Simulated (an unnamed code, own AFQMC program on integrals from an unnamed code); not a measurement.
# BGeH₃ (singlet): AFQMC on the coupled-cluster ladder at distance Ge1–B2 = 1.887 Å, cc-pVDZ, part 2 of 2

unnamed code, Gaussian basis, and an in-house AFQMC program on its integrals; all values are calculated; cc-pVDZ, frozen cores. Earlier steps stand in the parts before.

## 13. Phaseless AFQMC, single-determinant trial on RHF (settings varied)

It reads the integrals that the CCSD(T) run on this determinant wrote.

The run is started by

```console
afqmc ham --method phaseless --trial hf --walkers 40 --populations 1 --least-time 40 --time-step 0.005 --steps-per-block 5 --equilibration-blocks 120 --max-blocks 1600 --target-error 0.00076 --factor-cut 0.001 --seed 7917 --taylor-order 6
```

Log:

```text
orbitals 41  electrons 5 5  factors 211 of 590
reference energy -2101.64767066 Eh
CCSD correlation -0.20869440 Eh in 12 cycles, weight of the determinant in the CISD state 0.8554
energy of the start -2101.647671 Eh
 block  time / (1/Eh)  mean weight  energy / Eh
     1     0.025  1.0025  -2101.656385
     2     0.050  0.9977  -2101.665227
     3     0.075  1.0025  -2101.670864
     4     0.100  1.0018  -2101.675504
     5     0.125  0.9992  -2101.683707
     6     0.150  0.9995  -2101.692200
     7     0.175  1.0002  -2101.698480
     8     0.200  1.0015  -2101.702919
     9     0.225  1.0019  -2101.706396
    10     0.250  1.0013  -2101.711769
    44     1.100  0.9999  -2101.821766
    87     2.175  1.0015  -2101.854191
   130     3.250  1.0008  -2101.871695
   173     4.325  0.9963  -2101.851896
   216     5.400  1.0027  -2101.832547
   259     6.475  0.9997  -2101.876940
   302     7.550  1.0000  -2101.881604
   345     8.625  1.0034  -2101.841160
   388     9.700  0.9990  -2101.879959
   431    10.775  1.0000  -2101.910376
   474    11.850  1.0002  -2101.866398
   517    12.925  1.0017  -2101.897312
   560    14.000  0.9975  -2101.887177
   603    15.075  0.9993  -2101.878969
   646    16.150  0.9988  -2101.847901
   689    17.225  1.0031  -2101.872960
   732    18.300  0.9974  -2101.852726
   775    19.375  1.0003  -2101.854777
   818    20.450  0.9992  -2101.861531
   861    21.525  0.9999  -2101.857012
   904    22.600  1.0002  -2101.897232
   947    23.675  0.9993  -2101.867740
   990    24.750  1.0007  -2101.862801
  1033    25.825  1.0005  -2101.871845
  1076    26.900  1.0000  -2101.880113
  1119    27.975  1.0000  -2101.888349
  1162    29.050  1.0002  -2101.866947
  1205    30.125  1.0008  -2101.850819
  1248    31.200  0.9976  -2101.865836
  1291    32.275  1.0039  -2101.936255
  1334    33.350  0.9981  -2101.845439
  1377    34.425  0.9996  -2101.894992
  1420    35.500  0.9998  -2101.899256
  1463    36.575  0.9985  -2101.878459
  1506    37.650  1.0011  -2101.851067
  1549    38.725  0.9994  -2101.875117
  1592    39.800  1.0030  -2101.891479
  1635    40.875  1.0003  -2101.842092
  1678    41.950  1.0022  -2101.843556
blocks merged  error / Eh  count
     1  0.000601  1600
     2  0.000837  800
     4  0.001162  400
     8  0.001595  200
    16  0.002143  100
    32  0.002689  50
    64  0.003401  25
   128  0.003207  12
energy -2101.868616 +/- 0.003401 Eh
```

Energy -57194.7588 ± 0.0925 eV. The run doesn't count as converged. Caveats: constraint bias not in the error; error not settled; error above the target.

## 14. UHF

File in.yaml:

```yaml
crystal:
  periodic: [false, false, false]
  atoms:
    - {symbol: Ge, position_ang: [-0.028829, 0.000000, 0.253578]}
    - {symbol: B, position_ang: [0.133521, -0.000001, -1.626959]}
    - {symbol: H, position_ang: [0.414348, 1.276988, 0.971352]}
    - {symbol: H, position_ang: [0.414348, -1.276987, 0.971353]}
    - {symbol: H, position_ang: [-0.183192, -0.000001, -2.767032]}
basis:
  gaussian: {orbitals: cc-pVDZ}
magnetization: {spin_polarized: true, initial_magnetization: 0}
hamiltonian: {xc: hf}
output: {orbitals: {seedname: orbitals}}
```

The run is started by

```console
dft run in.yaml --threads 1 --pin off --events-out ev --progress --plain --max-ram 1382MiB
```

Log:

```text
Functional definition: HF
  name "HF"
  cite "Fock, Z. Phys. 61, 126 (1930) doi:10.1007/BF01340294"
  parent pbe
  exchange = exact_x
  correlation = 0
590 factors; integrals over basis functions are off by at most 8.0e-4 eV
mean field evaluation 1: about -57187.8451 eV, gradient 8.2e0 eV
mean field evaluation 2: about -57187.8634 eV, gradient 8.2e0 eV
mean field evaluation 4: about -57188.7283 eV, gradient 1.1e0 eV
mean field evaluation 8: about -57188.7465 eV, gradient 2.4e-3 eV
mean field evaluation 16: about -57188.9416 eV, gradient 5.1e-2 eV
mean field evaluation 32: about -57188.8958 eV, gradient 3.7e-1 eV
mean field evaluation 64: about -57188.3180 eV, gradient 1.4e0 eV
mean field -57188.94172884 eV, -2101.6548444779 hartree, gradient 1.9e-5 eV, S^2 0.497394; 4 other end points of the search recorded, 0 dependent functions left out
reference -57188.94172884 eV, -2101.6548444779 hartree; 20, 20 occupied and 36, 36 virtual orbitals, 590 factors
Total energy: -57188.94172884 eV, -2101.6548444779 hartree
```

Wall time 0.87 s (1 thread of AMD EPYC 9R45 (Zen 5), shared host).

From the report: ⟨S²⟩ of the determinant 0.497 (pure singlet: 0.00).

## 15. CCSD(T) on UHF

Edit in.yaml of step 14 so:

```diff
@@ -11,3 +11,2 @@
 magnetization: {spin_polarized: true, initial_magnetization: 0}
-hamiltonian: {xc: hf}
-output: {orbitals: {seedname: orbitals}}
+correlation: {method: ccsd_t, electrons: outside_noble_gas, hamiltonian_folder: ham}
```

Launched as before.

Log, shortened:

```text
Functional definition: HF
  name "HF"
  cite "Fock, Z. Phys. 61, 126 (1930) doi:10.1007/BF01340294"
  parent pbe
[...]
590 factors; integrals over basis functions are off by at most 8.0e-4 eV
[...]
mean field -57188.94172884 eV, -2101.6548444779 hartree, gradient 2.3e-6 eV, S^2 0.497394; 9 other end points of the search recorded, 0 dependent functions left out
determinant -57188.94172884 eV, -2101.6548444779 hartree, with singles and doubles -57194.37923519 eV, -2101.8546691505 hartree
determinant -57188.39303169 eV, -2101.6346802294 hartree, with singles and doubles -57193.28753339 eV, -2101.8145498495 hartree
determinant -57188.74651940 eV, -2101.6476706634 hartree, with singles and doubles -57194.42604445 eV, -2101.8563893592 hartree
15 core orbitals not correlated: weight in the atoms' cores, before any rotation towards them, 0.999 or more for the frozen orbitals, at most 0.000 for the correlated occupied ones
reference -57188.94172884 eV, -2101.6548444779 hartree; 5, 5 occupied and 36, 36 virtual orbitals, 590 factors
second order -4.11173772 eV of doubles, -0.00000000 eV of singles
cycle   1  -5.44017302 eV  change   -2.7e-3 eV  update   4.1e-3
[...]
cycle   9  -5.45143671 eV  change   -5.0e-7 eV  update   8.1e-6
perturbative correction -0.21381989 eV, -0.0078577361 hartree
Total energy: -57194.60698544 eV, -2101.8630388179 hartree
```

Wall time 3.2 s (1 thread of AMD EPYC 9R45 (Zen 5), shared host).

From the report: ⟨S²⟩ of the determinant 0.497 (pure singlet: 0.00); correlation -5.6653 eV; T1 0.081; largest double amplitude 0.20.

This run also writes the integrals to the folder ham.

## 16. CCSDT(Q) on UHF

Edit in.yaml of step 15 so:

```diff
@@ -11,2 +11,2 @@
 magnetization: {spin_polarized: true, initial_magnetization: 0}
-correlation: {method: ccsd_t, electrons: outside_noble_gas, hamiltonian_folder: ham}
+correlation: {method: ccsdt_q, electrons: outside_noble_gas}
```

Same command.

Log, shortened:

```text
Functional definition: HF
  name "HF"
  cite "Fock, Z. Phys. 61, 126 (1930) doi:10.1007/BF01340294"
  parent pbe
[...]
1080 factors; integrals over basis functions are off by at most 1.3e-7 eV
[...]
mean field -57188.94183222 eV, -2101.6548482770 hartree, gradient 2.6e-6 eV, S^2 0.497396; 9 other end points of the search recorded, 0 dependent functions left out
determinant -57188.94183222 eV, -2101.6548482770 hartree, with singles and doubles -57194.37933937 eV, -2101.8546729793 hartree
determinant -57188.39313572 eV, -2101.6346840525 hartree, with singles and doubles -57193.28763873 eV, -2101.8145537207 hartree
determinant -57188.74662017 eV, -2101.6476743667 hartree, with singles and doubles -57194.42614818 eV, -2101.8563931710 hartree
15 core orbitals not correlated: weight in the atoms' cores, before any rotation towards them, 0.999 or more for the frozen orbitals, at most 0.000 for the correlated occupied ones
reference -57188.94183222 eV, -2101.6548482770 hartree; 5, 5 occupied and 36, 36 virtual orbitals, 1080 factors
second order -4.11176677 eV of doubles, -0.00000000 eV of singles
cycle   1  -4.84147321 eV  change   -7.3e-1 eV  update   9.4e-2
[...]
cycle  20  -5.73221597 eV  change    6.0e-7 eV  update   2.0e-7
perturbative correction -0.01702550 eV, -0.0006256755 hartree
Total energy: -57194.69107368 eV, -2101.8661290039 hartree
```

It took 14 s on 1 thread of AMD EPYC 9R45 (Zen 5), shared host; peak memory 0.39 GiB.

From the report: ⟨S²⟩ of the determinant 0.497 (pure singlet: 0.00); correlation -5.7492 eV; T1 0.094; largest double amplitude 0.25.

## 17. Phaseless AFQMC, CISD trial on UHF

It reads the integrals that the CCSD(T) run on this determinant wrote.

The run is started by

```console
afqmc ham --method phaseless --trial cisd --walkers 60 --populations 1 --least-time 40 --time-step 0.005 --steps-per-block 50 --equilibration-blocks 28 --max-blocks 300 --target-error 0.00038 --factor-cut 1e-05 --start spin_pure --seed 15 --release-times 0.24,0.51,0.99,1.62,2.4 --release-step 0.03 --release-every 4 --taylor-order 6
```

Log:

```text
orbitals 41  electrons 5 5  factors 336 of 590
reference energy -2101.65484448 Eh
CCSD correlation -0.20033632 Eh in 13 cycles, weight of the determinant in the CISD state 0.7429
energy of the start -2101.826518 Eh
 block  time / (1/Eh)  mean weight  energy / Eh
     1     0.250  1.0020  -2101.836750
     2     0.500  1.0000  -2101.843573
     3     0.750  1.0040  -2101.851947
     4     1.000  0.9997  -2101.853790
     5     1.250  1.0007  -2101.854056
     6     1.500  1.0010  -2101.856128
     7     1.750  0.9982  -2101.859600
     8     2.000  0.9983  -2101.859025
     9     2.250  1.0027  -2101.866663
    10     2.500  0.9999  -2101.866798
    17     4.250  1.0002  -2101.868326
    25     6.250  0.9984  -2101.863733
    33     8.250  0.9995  -2101.859686
    41    10.250  0.9999  -2101.862101
    49    12.250  1.0011  -2101.871778
    57    14.250  0.9990  -2101.861758
    65    16.250  0.9995  -2101.864678
    73    18.250  1.0015  -2101.869313
    81    20.250  0.9992  -2101.860940
    89    22.250  0.9982  -2101.866404
    97    24.250  1.0000  -2101.868386
   105    26.250  0.9994  -2101.866090
   113    28.250  0.9996  -2101.859387
   121    30.250  0.9982  -2101.868775
   129    32.250  1.0000  -2101.859814
   137    34.250  0.9986  -2101.860063
   145    36.250  0.9982  -2101.862396
   153    38.250  0.9998  -2101.863743
   161    40.250  0.9996  -2101.867470
   169    42.250  0.9985  -2101.869723
   177    44.250  0.9984  -2101.862694
   185    46.250  1.0007  -2101.870736
   193    48.250  1.0018  -2101.872243
   201    50.250  0.9986  -2101.858406
   209    52.250  0.9991  -2101.867951
   217    54.250  1.0018  -2101.868820
   225    56.250  0.9996  -2101.858627
   233    58.250  1.0017  -2101.865503
   241    60.250  1.0001  -2101.871027
   249    62.250  0.9981  -2101.867442
   257    64.250  0.9985  -2101.863855
   265    66.250  0.9987  -2101.866104
   273    68.250  0.9992  -2101.856312
   281    70.250  1.0011  -2101.862553
   289    72.250  1.0016  -2101.869477
   297    74.250  0.9984  -2101.857937
   305    76.250  1.0025  -2101.858046
   313    78.250  0.9992  -2101.864825
   321    80.250  1.0010  -2101.863479
blocks merged  error / Eh  count
     1  0.000269  300
     2  0.000345  150
     4  0.000429  75
     8  0.000497  37
    16  0.000600  18
    32  0.000732  9
released: time / (1/Eh)  energy / Eh  error  mean overlap
  0.24  -2101.865182  0.000553  0.9981
  0.51  -2101.865432  0.000536  0.9977
  0.99  -2101.865283  0.000644  1.0017
  1.62  -2101.864404  0.000605  1.0195
  2.40  -2101.866105  0.000762  1.0076
energy -2101.864666 +/- 0.000600 Eh
```

Energy -57194.6513 ± 0.0163 eV. Caveats: constraint bias not in the error; error above the target. The error still grows with block length (0.0135 to 0.0199 eV), so the bar may be too small.

## 18. Phaseless AFQMC, single-determinant trial on UHF

It reads the integrals that the CCSD(T) run on this determinant wrote.

The run is started by

```console
afqmc ham --method phaseless --trial hf --walkers 120 --populations 1 --least-time 40 --time-step 0.005 --steps-per-block 20 --equilibration-blocks 112 --max-blocks 600 --target-error 0.00114 --factor-cut 1e-05 --start spin_pure --seed 4444 --taylor-order 6
```

Log:

```text
orbitals 41  electrons 5 5  factors 336 of 590
reference energy -2101.65484448 Eh
CCSD correlation -0.20033632 Eh in 13 cycles, weight of the determinant in the CISD state 0.7429
energy of the start -2101.663708 Eh
 block  time / (1/Eh)  mean weight  energy / Eh
     1     0.100  1.0004  -2101.695940
     2     0.200  1.0012  -2101.724412
     3     0.300  1.0005  -2101.742551
     4     0.400  1.0012  -2101.763466
     5     0.500  1.0016  -2101.774398
     6     0.600  1.0008  -2101.792373
     7     0.700  0.9994  -2101.808184
     8     0.800  0.9991  -2101.812879
     9     0.900  1.0011  -2101.824238
    10     1.000  1.0011  -2101.827558
    18     1.800  0.9997  -2101.852983
    35     3.500  0.9993  -2101.868678
    52     5.200  1.0012  -2101.884901
    69     6.900  1.0001  -2101.856577
    86     8.600  0.9997  -2101.849186
   103    10.300  1.0012  -2101.907275
   120    12.000  1.0024  -2101.861022
   137    13.700  1.0017  -2101.877095
   154    15.400  0.9997  -2101.875903
   171    17.100  0.9990  -2101.905059
   188    18.800  0.9994  -2101.860890
   205    20.500  1.0017  -2101.870806
   222    22.200  1.0012  -2101.855162
   239    23.900  1.0013  -2101.867926
   256    25.600  0.9999  -2101.853679
   273    27.300  0.9996  -2101.868529
   290    29.000  1.0004  -2101.851672
   307    30.700  1.0017  -2101.858319
   324    32.400  0.9987  -2101.877081
   341    34.100  1.0006  -2101.860437
   358    35.800  0.9990  -2101.867953
   375    37.500  1.0021  -2101.876040
   392    39.200  1.0013  -2101.862548
   409    40.900  0.9998  -2101.869735
   426    42.600  1.0005  -2101.890373
   443    44.300  0.9979  -2101.866124
   460    46.000  1.0003  -2101.866725
   477    47.700  0.9984  -2101.882104
   494    49.400  0.9990  -2101.880643
   511    51.100  1.0000  -2101.857243
   528    52.800  1.0005  -2101.873025
   545    54.500  0.9995  -2101.870927
   562    56.200  1.0022  -2101.876288
   579    57.900  0.9997  -2101.849160
   596    59.600  1.0011  -2101.853334
   613    61.300  1.0004  -2101.876032
   630    63.000  1.0004  -2101.867019
   647    64.700  1.0006  -2101.849825
   664    66.400  1.0010  -2101.864795
   681    68.100  1.0000  -2101.875397
   698    69.800  0.9983  -2101.862403
blocks merged  error / Eh  count
     1  0.000504  600
     2  0.000682  300
     4  0.000892  150
     8  0.001146  75
    16  0.001376  37
    32  0.001411  18
    64  0.001760  9
energy -2101.866894 +/- 0.001411 Eh
```

Energy -57194.7119 ± 0.0384 eV. Caveats: constraint bias not in the error.

## 19. AFQMC on the ladder

On the RHF determinant, counted from CCSDT(Q) (a yardstick, not exact):

| level | energy (eV) | from CCSDT(Q) (kcal/mol) | statistical error (kcal/mol) |
| --- | --- | --- | --- |
| HF | -57188.7465 | +137.10 |  |
| MP2 | -57193.3796 | +30.26 |  |
| CCSD | -57194.4258 | +6.13 |  |
| CCSD(T) | -57194.6414 | +1.16 |  |
| CCSDT(Q) | -57194.6919 | 0.00 |  |
| Phaseless AFQMC, CISD trial, step 0.005, 60 walkers | -57194.6619 | +0.69 | 0.35 |
| Free-projection AFQMC, CISD trial, step 0.03, 60 walkers | -57194.6757 | +0.37 | 0.30 |

On the UHF determinant, counted from CCSDT(Q) (a yardstick, not exact):

| level | energy (eV) | from CCSDT(Q) (kcal/mol) | statistical error (kcal/mol) |
| --- | --- | --- | --- |
| HF | -57188.9417 | +132.58 |  |
| MP2 | -57193.0535 | +37.76 |  |
| CCSD | -57194.3932 | +6.87 |  |
| CCSD(T) | -57194.6070 | +1.94 |  |
| CCSDT(Q) | -57194.6911 | 0.00 |  |
| Phaseless AFQMC, CISD trial, step 0.005, 60 walkers | -57194.6513 | +0.92 | 0.38 |
| Phaseless AFQMC, single-determinant trial, step 0.005, 120 walkers | -57194.7119 | -0.48 | 0.89 |

The functionals' totals stand on their own zeros and serve differences with other points: PBE -57229.386 eV; r2SCAN -57238.452 eV; PBE0 -57231.073 eV; B3LYP -57240.798 eV; wB97M-V -57235.430 eV; B2PLYP -57226.892 eV.

## 20. Outcome

The summary covers parts 1 to 2.

| quantity | value |
| --- | --- |
| CCSD(T) on RHF from CCSDT(Q) | +1.16 kcal/mol |
| Phaseless AFQMC, CISD trial on RHF from CCSDT(Q) | +0.69 ± 0.35 kcal/mol |
| Free-projection AFQMC, CISD trial on RHF from CCSDT(Q) | +0.37 ± 0.30 kcal/mol |
| CCSD(T) on UHF from CCSDT(Q) | +1.94 kcal/mol |
| Phaseless AFQMC, CISD trial on UHF from CCSDT(Q) | +0.92 ± 0.38 kcal/mol |
| Phaseless AFQMC, single-determinant trial on UHF from CCSDT(Q) | -0.48 ± 0.89 kcal/mol |

What this shows: On RHF the phaseless walk with the CISD trial lies +0.69 kcal/mol from CCSDT(Q), within three error bars. Free projection has no constraint; at the last time it gives +0.37 ± 0.30 kcal/mol. On UHF the phaseless walk with the CISD trial lies +0.92 kcal/mol from CCSDT(Q), within three error bars. Error bars are statistical and leave out the constraint, the time step and what remains of the start.
